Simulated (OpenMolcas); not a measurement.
# Pt⁵⁺ among point charges: CASSCF and CASPT2 levels and susceptibility

How does a field of 6 point charges split the states of Pt⁵⁺, and what χT follows?

The numbers are computed with OpenMolcas 26.06 (state-averaged CASSCF and CASPT2, spin-orbit coupling by RASSI with atomic mean-field integrals), except any that are marked as measured or tabulated.

## 1. What is computed

| Item | Value |
| --- | --- |
| Species | Pt⁵⁺ (platinum, Z = 78, 73 electrons) |
| Basis | ANO-RCC-VTZP [8s7p5d3f1g], 84 functions |
| Scalar Hamiltonian | DKH2, point nucleus |
| Inactive shells | 1s 2s 2p 3s 3p 3d 4s 4p 4d 4f 5s 5p |
| Active space | 5 electrons in 5 orbitals (5d) |
| Some configurations of this space | 5d5 |
| Orbitals | optimised for each spin and parity, averaged over all roots |

Outer shells as boxes (Hund's rule):

5d5
```
5d [↑ ][↑ ][↑ ][↑ ][↑ ]
```

The ion sits among 6 point charges of -1.7 e arranged as a trigonal prism (D3h), 2 Å from the ion, with a polar angle of 51.6° against the regular 49.1°.

Each step is its own input file, run in one work folder so that later steps find the files of earlier ones. Labels, J, g values, rates, χT and fits are worked out afterwards by a script from the matrices that RASSI stores.

## 2. Basis and integrals

The input, a.inp:

```
&GATEWAY
Coord
1

Pt 0.0 0.0 0.0
Basis=ANO-RCC-VTZP
Group=NoSym
NoMove
AngMom=0.0 0.0 0.0
AMFI
XField
6 Angstrom 0
1.566411 0.000000 1.243526 -1.700000
-0.783205 1.356551 1.243526 -1.700000
-0.783205 -1.356551 1.243526 -1.700000
1.566411 0.000000 -1.243526 -1.700000
-0.783205 1.356551 -1.243526 -1.700000
-0.783205 -1.356551 -1.243526 -1.700000
&SEWARD
```

Started as:

```sh
> OMP_NUM_THREADS=1 MOLCAS_MEM=1689 MOLCAS_PROJECT=a pymolcas a.inp > a.log
```

Output:

```text
Basis set label: PT.ANO-RCC...8S7P5D3F1G.

      Electronic valence basis set:
      ------------------
      Associated Effective Charge  78.000000 au
      Associated Actual Charge     78.000000 au
      Nuclear Model: Point charge

      Shell  nPrim  nBasis  Cartesian Spherical Contaminant
         s      24       8        X
         p      21       7        X
         d      15       5                 X
         f      11       3                 X
         g       4       1                 X
                  Relativistic Douglas-Kroll-Hess integrals:
                    - DKH order of Hamiltonian: 2
                    - DKH order of Properties : 0
                  Atomic mean-field integrals
```

## 3. CASSCF: sextets, 1 root

The input, a.inp:

```
&RASSCF
FileOrb=start.orb
Symmetry=1
Spin=6
nActEl=5 0 0
Inactive=34
Ras2=5
CIRoot=1 1 1
SDav=1
CIMx=300
Iter=120 100
PrWF=0.3
OrbListing=Nothing
MaxOrb=0
>>> COPY $Project.JobIph JOB001
```

Started as:

```sh
> OMP_NUM_THREADS=1 MOLCAS_MEM=1689 MOLCAS_PROJECT=a pymolcas a.inp > a.log
```

start.orb holds the contracted functions of the basis, ordered by shell, or the orbitals of the step before.

Output:

```text
Wave function specifications:
      -----------------------------

      Number of closed shell electrons          68
      Number of electrons in active shells       5
      Max number of holes in RAS1 space          0
      Max nr of electrons in RAS3 space          0
      Number of inactive orbitals               34
      Number of active orbitals                  5
      Number of secondary orbitals              45
      Spin quantum number                      2.5
      State symmetry                             1
Orbital specifications:
      -----------------------

      Symmetry species                           1
                                                 a
      Frozen orbitals                            0
      Inactive orbitals                         34
      Active orbitals                            5
      RAS1 orbitals                              0
      RAS2 orbitals                              5
      RAS3 orbitals                              0
      Secondary orbitals                        45
      Deleted orbitals                           0
      Number of basis functions                 84
      Number of CSFs                             1
      Number of root(s) required                 1
      Iter CI   SX   CI       RASSCF       Energy    max ROT     max BLB   max BLB  Level Ln srch  Step   QN
          iter iter root      energy       change     param      element    value   shift minimum  type update
 Nr of preliminary CI iterations:   1
      Total energies have been shifted. Add               -18000.00 au
        1   1   10    1  -403.14202849    0.00E+00   2.24E-01*  36  53 1  5.17E-01*  0.00   0.00    SX    NO
        2   1   11    1  -403.77456722   -6.33E-01* -3.65E-02   27  72 1  1.85E-01*  0.00   0.00    SX    NO
        3   1   10    1  -403.81541320   -4.08E-02*  1.29E-02   30  75 1 -1.06E-01*  0.00   0.00    SX    NO
        4   1   10    1  -403.82311069   -7.70E-03*  9.46E-03   27  72 1  6.20E-02*  0.00   0.00    SX    NO
        5   1   10    1  -403.82594573   -2.84E-03*  3.80E-03   30  75 1 -3.92E-02*  0.00   0.61    QN   YES
        6   1    7    1  -403.82781723   -1.87E-03*  9.58E-05   24  69 1 -1.15E-03*  0.00   1.03    QN   YES
        7   1    6    1  -403.82781871   -1.48E-06* -1.57E-05   32  46 1  2.05E-05   0.00   1.00    QN   YES
        8   1    4    1  -403.82781871   -1.29E-09  -6.01E-06   37  42 1  4.56E-06   0.00   1.27    QN   YES
      Convergence after  8 iterations
        9   1    4    1  -403.82781871   -1.06E-10  -6.01E-06   34  48 1 -5.07E-07   0.00   1.27    QN   YES
      Natural orbitals and occupation numbers for root  1
      sym 1:   1.000000   1.000000   1.000000   1.000000   1.000000
::    RASSCF root number  1 Total energy: -18403.82781871
```

## 4. Reference wave functions, quartets, 24 roots

The input, a.inp:

```
&RASSCF
FileOrb=start.orb
Symmetry=1
Spin=4
nActEl=5 0 0
Inactive=34
Ras2=5
CIRoot=24 24 1
SDav=24
CIMx=300
Iter=120 100
PrWF=0.3
OrbListing=Nothing
MaxOrb=0
>>> COPY $Project.JobIph JOB002
```

Output, cut to the lines that bear on the results:

```text
[...]
      Number of active orbitals                  5
[...]
      Spin quantum number                      1.5
[...]
      Active orbitals                            5
[...]
      Number of CSFs                            24
      Number of root(s) required                24
[...]
      Convergence after  7 iterations
[...]
      Natural orbitals and occupation numbers for root  1
      sym 1:   1.129169   0.301306   1.701763   0.870831   0.996930
      Natural orbitals and occupation numbers for root  2
      sym 1:   1.129170   0.870830   0.996930   0.301308   1.701762
      Natural orbitals and occupation numbers for root  3
      sym 1:   1.227573   0.772427   1.227573   0.772427   1.000000
::    RASSCF root number  1 Total energy: -18403.70125600
::    RASSCF root number  2 Total energy: -18403.70125598
::    RASSCF root number  3 Total energy: -18403.69569918
[...]
::    RASSCF root number 21 Total energy: -18403.59535847
::    RASSCF root number 22 Total energy: -18403.59530450
::    RASSCF root number 23 Total energy: -18403.59425893
::    RASSCF root number 24 Total energy: -18403.59425892
```

## 5. Reference wave functions, doublets, 75 roots

The input, a.inp:

```
&RASSCF
FileOrb=start.orb
Symmetry=1
Spin=2
nActEl=5 0 0
Inactive=34
Ras2=5
CIRoot=75 75 1
SDav=75
CIMx=300
Iter=120 100
PrWF=0.3
OrbListing=Nothing
MaxOrb=0
>>> COPY $Project.JobIph JOB003
```

Started as:

```sh
> OMP_NUM_THREADS=1 MOLCAS_MEM=1689 MOLCAS_PROJECT=a pymolcas a.inp > a.log
```

Output, cut to the lines that bear on the results:

```text
[...]
      Number of active orbitals                  5
[...]
      Spin quantum number                      0.5
[...]
      Active orbitals                            5
[...]
      Number of CSFs                            75
      Number of root(s) required                75
[...]
      Convergence after  7 iterations
[...]
      Natural orbitals and occupation numbers for root  1
      sym 1:   0.969523   0.352511   1.720373   0.352919   1.604674
      Natural orbitals and occupation numbers for root  2
      sym 1:   1.604674   0.352919   0.969523   0.352511   1.720372
      Natural orbitals and occupation numbers for root  3
      sym 1:   1.156117   0.655490   1.376784   0.655494   1.156116
::    RASSCF root number  1 Total energy: -18403.64421912
::    RASSCF root number  2 Total energy: -18403.64421912
::    RASSCF root number  3 Total energy: -18403.63905697
[...]
::    RASSCF root number 27 Total energy: -18403.59038604
::    RASSCF root number 28 Total energy: -18403.58904352
::    RASSCF root number 29 Total energy: -18403.58904352
::    RASSCF root number 30 Total energy: -18403.58701579
```

## 6. State interaction with spin-orbit coupling

The input, a.inp:

```
&RASSI
NrOfJobIphs=3 1 24 75
1
1 2 3 4 5 6 7 8 9 10 11 12 13 14 15 16 17 18 19 20 21 22 23 24
1 2 3 4 5 6 7 8 9 10 11 12 13 14 15 16 17 18 19 20 21 22 23 24 25 26 27
28 29 30 31 32 33 34 35 36 37 38 39 40 41 42 43 44 45 46 47 48 49 50 51
52 53 54 55 56 57 58 59 60 61 62 63 64 65 66 67 68 69 70 71 72 73 74 75
IphNames
JOB001
JOB002
JOB003
EJob
SpinOrbit
DIPRint=1.0
SOCoupling=1000.0
Subsets=2
Property=9
'ANGMOM' 1 'ANGMOM' 2 'ANGMOM' 3 'MLTPL  1' 1 'MLTPL  1' 2 'MLTPL  1' 3
'AMFI' 1 'AMFI' 2 'AMFI' 3
SOProperty=3
'ANGMOM' 1 'ANGMOM' 2 'ANGMOM' 3
```

Output:

```text
SPIN-FREE ENERGIES:
  (Shifted by EMIN (a.u.) =     -18403.8278187112)

 SF State       Relative EMIN(au)   Rel lowest level(eV)    D:o, cm**(-1)      L_eff

     1             0.0000000000        0.0000000000              0.0000         0.0
     2             0.1265627144        3.4439469056          27777.3051         3.5
     3             0.1265627323        3.4439473938          27777.3090         3.5
     4             0.1321195282        3.5951555124          28996.8847         3.9
     5             0.1323297714        3.6008765220          29043.0278         3.9
     6             0.1358021045        3.6953635180          29805.1168         4.0
     7             0.1366108667        3.7173710594          29982.6196         4.0
     8             0.1366108667        3.7173710594          29982.6196         4.0
     9             0.1374750754        3.7408873770          30172.2915         4.0
    10             0.1374750754        3.7408873770          30172.2915         4.0
    11             0.1586888773        4.3181443339          34828.1829         2.2
    12             0.1586888867        4.3181445900          34828.1849         2.2
    13             0.1613113396        4.3895051673          35403.7468         1.0
    14             0.1651976829        4.4952579553          36256.7005         2.0
    15             0.1651976829        4.4952579553          36256.7005         2.0
    16             0.1693759958        4.6089556430          37173.7342         2.0
    17             0.1738392472        4.7304069008          38153.3047         1.9
    18             0.1738392472        4.7304069008          38153.3047         1.9
    26             0.1835995942        4.9959994733          40295.4533         5.5
    27             0.1835995948        4.9959994901          40295.4534         5.5
    28             0.1887617381        5.1364685648          41428.4129         5.8
    29             0.1888117055        5.1378282456          41439.3795         5.8
    30             0.1904536602        5.1825081102          41799.7469         5.8
    31             0.1904536678        5.1825083177          41799.7485         5.8
    32             0.1916058353        5.2138603903          42052.6201         5.9
    33             0.1916058353        5.2138603903          42052.6201         5.9
    34             0.1941081268        5.2819512109          42601.8096         6.0
    35             0.1965367551        5.3480375537          43134.8319         6.0
    36             0.1965367551        5.3480375537          43134.8319         6.0
    37             0.1976992570        5.3796708426          43389.9715         6.0
    38             0.1977011952        5.3797235834          43390.3969         6.0
    39             0.2109751433        5.7409261117          46303.6918         2.7
    40             0.2109751644        5.7409266868          46303.6964         2.7
    41             0.2150194549        5.8509774381          47191.3156         3.4
    42             0.2150194554        5.8509774506          47191.3157         3.4
    43             0.2185012747        5.9457225816          47955.4867         3.7
    44             0.2186096506        5.9486716407          47979.2725         3.7
    45             0.2226415493        6.0583851913          48864.1719         2.0
    19             0.2270388646        6.1780422377          49829.2711         3.0
    20             0.2271068499        6.1798922109          49844.1922         3.0
Eigenvalues of complex Hamiltonian:
   -----------------------------------
  (Shifted by EMIN (a.u.) =     -18403.8278187112)

 SO State       Relative EMIN(au)   Rel lowest level(eV)    D:o, cm**(-1)     J-value

     1            -0.0240717895        0.0000000000              0.0000         1.2
     2            -0.0240717895        0.0000000000              0.0000         1.2
     3            -0.0229046911        0.0317583652            256.1485         2.1
     4            -0.0229046911        0.0317583652            256.1485         2.1
     5            -0.0227444483        0.0361187946            291.3177         2.5
     6            -0.0227444483        0.0361187946            291.3177         2.5
     7             0.0676686878        2.4963855641          20134.7075         1.4
     8             0.0676686878        2.4963855641          20134.7075         1.4
     9             0.0767713124        2.7440805961          22132.5026         2.5
    10             0.0767713124        2.7440805961          22132.5026         2.5
    11             0.0853770062        2.9782534549          24021.2341         2.3
    12             0.0853770062        2.9782534549          24021.2341         2.3
    13             0.1012959724        3.4114305937          27515.0433         1.8
    14             0.1012959724        3.4114305937          27515.0433         1.8
    15             0.1022582563        3.4376156719          27726.2402         2.8
    16             0.1022582563        3.4376156719          27726.2402         2.8
    17             0.1046258832        3.5020420806          28245.8743         2.4
    18             0.1046258832        3.5020420806          28245.8743         2.4
    19             0.1052055276        3.5178150101          28373.0915         3.5
    20             0.1052055276        3.5178150101          28373.0915         3.5
    21             0.1086082249        3.6104071200          29119.8973         3.0
    22             0.1086082249        3.6104071200          29119.8973         3.0
    23             0.1086989848        3.6128768216          29139.8167         3.2
    24             0.1086989848        3.6128768216          29139.8167         3.2
    25             0.1114700381        3.6882810246          29747.9927         4.3
    26             0.1114700381        3.6882810246          29747.9927         4.3
    27             0.1118964135        3.6998832895          29841.5712         4.2
    28             0.1118964135        3.6998832895          29841.5712         4.2
    29             0.1121033227        3.7055135747          29886.9825         4.5
    30             0.1121033227        3.7055135747          29886.9825         4.5
    31             0.1160838051        3.8138280197          30760.5975         1.9
    32             0.1160838051        3.8138280197          30760.5975         1.9
    33             0.1180398818        3.8670555783          31189.9067         2.9
    34             0.1180398818        3.8670555783          31189.9067         2.9
    35             0.1182140126        3.8717939199          31228.1240         3.9
    36             0.1182140126        3.8717939199          31228.1240         3.9
    37             0.1188792861        3.8898969334          31374.1346         3.5
    38             0.1188792861        3.8898969334          31374.1346         3.5
    39             0.1189405704        3.8915645635          31387.5850         3.0
    40             0.1189405704        3.8915645635          31387.5850         3.0
    41             0.1206315858        3.9375794374          31758.7200         3.1
Weights of the five most important spin-orbit-free states for each spin-orbit state.

 SO State  Total energy (au)           Spin-free states, spin, and weights
 -------------------------------------------------------------------------------------------------------
    1        -0.024072       1 2.5  0.8341    2 1.5  0.0254    3 1.5  0.0254   11 1.5  0.0236   12 1.5  0.0236
    2        -0.024072       1 2.5  0.8341    2 1.5  0.0254    3 1.5  0.0254   11 1.5  0.0236   12 1.5  0.0236
    3        -0.022905       1 2.5  0.8544   13 1.5  0.0484   18 1.5  0.0211   17 1.5  0.0211    2 1.5  0.0123
    4        -0.022905       1 2.5  0.8544   13 1.5  0.0484   18 1.5  0.0211   17 1.5  0.0211    2 1.5  0.0123
    5        -0.022744       1 2.5  0.8544   13 1.5  0.0736   17 1.5  0.0185   18 1.5  0.0185    3 1.5  0.0085
    6        -0.022744       1 2.5  0.8544   13 1.5  0.0736   17 1.5  0.0185   18 1.5  0.0185    3 1.5  0.0085
    7         0.067669       1 2.5  0.0743   41 0.5  0.0653   42 0.5  0.0653    2 1.5  0.0628    3 1.5  0.0628
    8         0.067669       1 2.5  0.0743   41 0.5  0.0653   42 0.5  0.0653    2 1.5  0.0628    3 1.5  0.0628
    9         0.076771       2 1.5  0.1305    3 1.5  0.1305   39 0.5  0.0904   40 0.5  0.0904   46 0.5  0.0741
   10         0.076771       2 1.5  0.1305    3 1.5  0.1305   39 0.5  0.0904   40 0.5  0.0904   46 0.5  0.0741
   11         0.085377       8 1.5  0.0780    7 1.5  0.0780   16 1.5  0.0751   50 0.5  0.0637   49 0.5  0.0637
   12         0.085377       8 1.5  0.0780    7 1.5  0.0780   16 1.5  0.0751   50 0.5  0.0637   49 0.5  0.0637
```

These steps took 30 s in all on 1 thread, shared host.

Spin-free states, with their symmetry labels:

```tsv
state	degeneracy	E (cm-1)	free-ion L (%)
6A1	1	0	S (100)
4E	2	27777	G (76)
4A2	1	28997	G (95)
4A1	1	29043	G (95)
4A1	1	29805	G (100)
4E	2	29983	G (100)
4E	2	30172	G (100)
4E	2	34828	D (62)
4A2	1	35404	P (100)
4E	2	36257	D (99)
4A1	1	37174	D (100)
4E	2	38153	P (57)
2E	2	40295	I (71)
2A1	1	41428	I (86)
2A2	1	41439	I (86)
2E	2	41800	I (90)
2E	2	42053	I (90)
2A1	1	42602	I (98)
2E	2	43135	I (100)
doublet	2	43390	I (100)
2E	2	46304	D (60)
2E	2	47191	D (59)
2A1	1	47955	F (57)
2A2	1	47979	F (57)
```

With spin-orbit coupling:

```
E (cm-1)  Degeneracy  Label  2S+1                g
     0.0           2   E1/2     6   0.00 0.00 9.63
   256.1           2   E3/2     6   0.00 0.00 5.81
   291.3           2   E1/2     6   1.93 5.80 5.80
   20135           2   E1/2     4   0.00 0.00 5.76
   22133           2   E1/2     4   0.69 2.59 2.59
   24021           2   E3/2     4   0.00 0.00 3.17
   27515           2   E1/2     4   0.07 0.07 7.85
   27726           2   E3/2     4   0.00 0.00 3.37
   28246           2   E1/2     4   0.07 0.07 5.29
   28373           2   E1/2     4   2.74 2.74 2.75
   29120           2   E3/2     4   0.00 0.00 8.82
   29140           2   E3/2     4   0.00 0.00 1.36
   29748           2   E1/2     4   1.05 4.30 4.30
   29842           2   E1/2     4   0.25 0.25 9.02
   29887           2   E1/2     4   0.23 0.23 6.31
   30761           2   E1/2     4  0.00 0.00 13.44
   31190           2   E3/2     4   0.00 0.00 3.37
   31228           2   E1/2     4   0.25 2.88 2.88
   31374           2   E3/2     4   0.00 0.00 0.54
   31388           2   E3/2     4   0.00 0.00 5.38
   31759           2   E1/2     4   0.31 0.31 1.71
   31948           2   E1/2     4   0.25 0.25 4.50
   32208           2   E3/2     4   0.00 0.00 2.67
   32346           2   E1/2     4   0.36 0.36 7.27
```

The table of states holds 24 of 66 computed; the rest, higher up, is left out. Labels of spin-orbit levels are those of the rotation subgroup (D3 for D3h). Principal g values are given for doublets only; a zero marks a field direction without first-order Zeeman splitting.

Powder χT (cm³ K/mol): 2.91 at 2 K, 2.93 at 5 K, 2.96 at 10 K, 3.03 at 20 K, 3.21 at 50 K, 3.51 at 100 K, 3.72 at 150 K, 3.85 at 200 K, 3.92 at 250 K, 3.97 at 300 K.

(Part 1 of 2 ends here.)
